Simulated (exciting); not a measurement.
The system is TcIr.

```xyz
2
Lattice="2.7399 0.0000 0.0000 -1.3700 2.3728 0.0000 0.0000 0.0000 4.3555" Properties=species:S:1:pos:R:3 pbc="T T T"
Ir    0.0000    1.5819    2.1777
Tc    0.0000    0.0000    0.0000
```

The cell comes from a database or a generator and needn't be the stable form of this composition.

* Program: exciting (release sodium)
* Task: single point
* Functional: PBEsol
* Potentials or basis: all-electron LAPW+lo, shipped species files, valence relativity iora*
* rgkmax: 9
* k mesh: 11 × 11 × 6
* Occupations: fermi-dirac, width 0.05 eV
* Spin: no spin polarisation
* gmaxvr (cutoff of density and potential): 14 1/bohr
* lmaxapw (and lmaxmat): 10
* lmaxvr: 8
* nempty: 18
* Valence relativity: iora*
* epsengy: 1e-05 Ha
* epspot: 1e-05 Ha
* maxscl: 60
* Muffin-tin radii: Ir 2.3, Tc 2.3 bohr

On this cell: largest force under 0.003 eV/Å; band gap on the k mesh none (metal or under the smearing width).

The same run follows on a disturbed copy (atoms moved at random, drawn with an rms of 0.05 Å):

```
CELL_PARAMETERS angstrom
2.73991 0.00000 0.00000
-1.36995 2.37283 0.00000
0.00000 0.00000 4.35546
ATOMIC_POSITIONS crystal
Ir 0.33850 0.65468 0.49946
Tc 0.99704 0.98354 0.00423
```

Question: What does the disturbed cell give?

Answer: The energy (extrapolated to zero smearing) moves by +0.1 meV/atom; largest force 0.309 eV/Å; band gap on the k mesh none (metal or under the smearing width).

Forces on the atoms (eV/Å):
```
Ir  -0.116 -0.076  0.276
Tc   0.116  0.076 -0.276
```

Caveats: the free energy is that total less TS from the occupations.

Run times: of two timed runs behind this (PBEsol single point; inputs of 2 atoms), the shorter took 2.8 min of wall time and the longer 16 min, on one thread of Arm Neoverse V1. Launch command: `OMP_NUM_THREADS=1 exciting_smp`. The hosts were shared, so the times are rough.
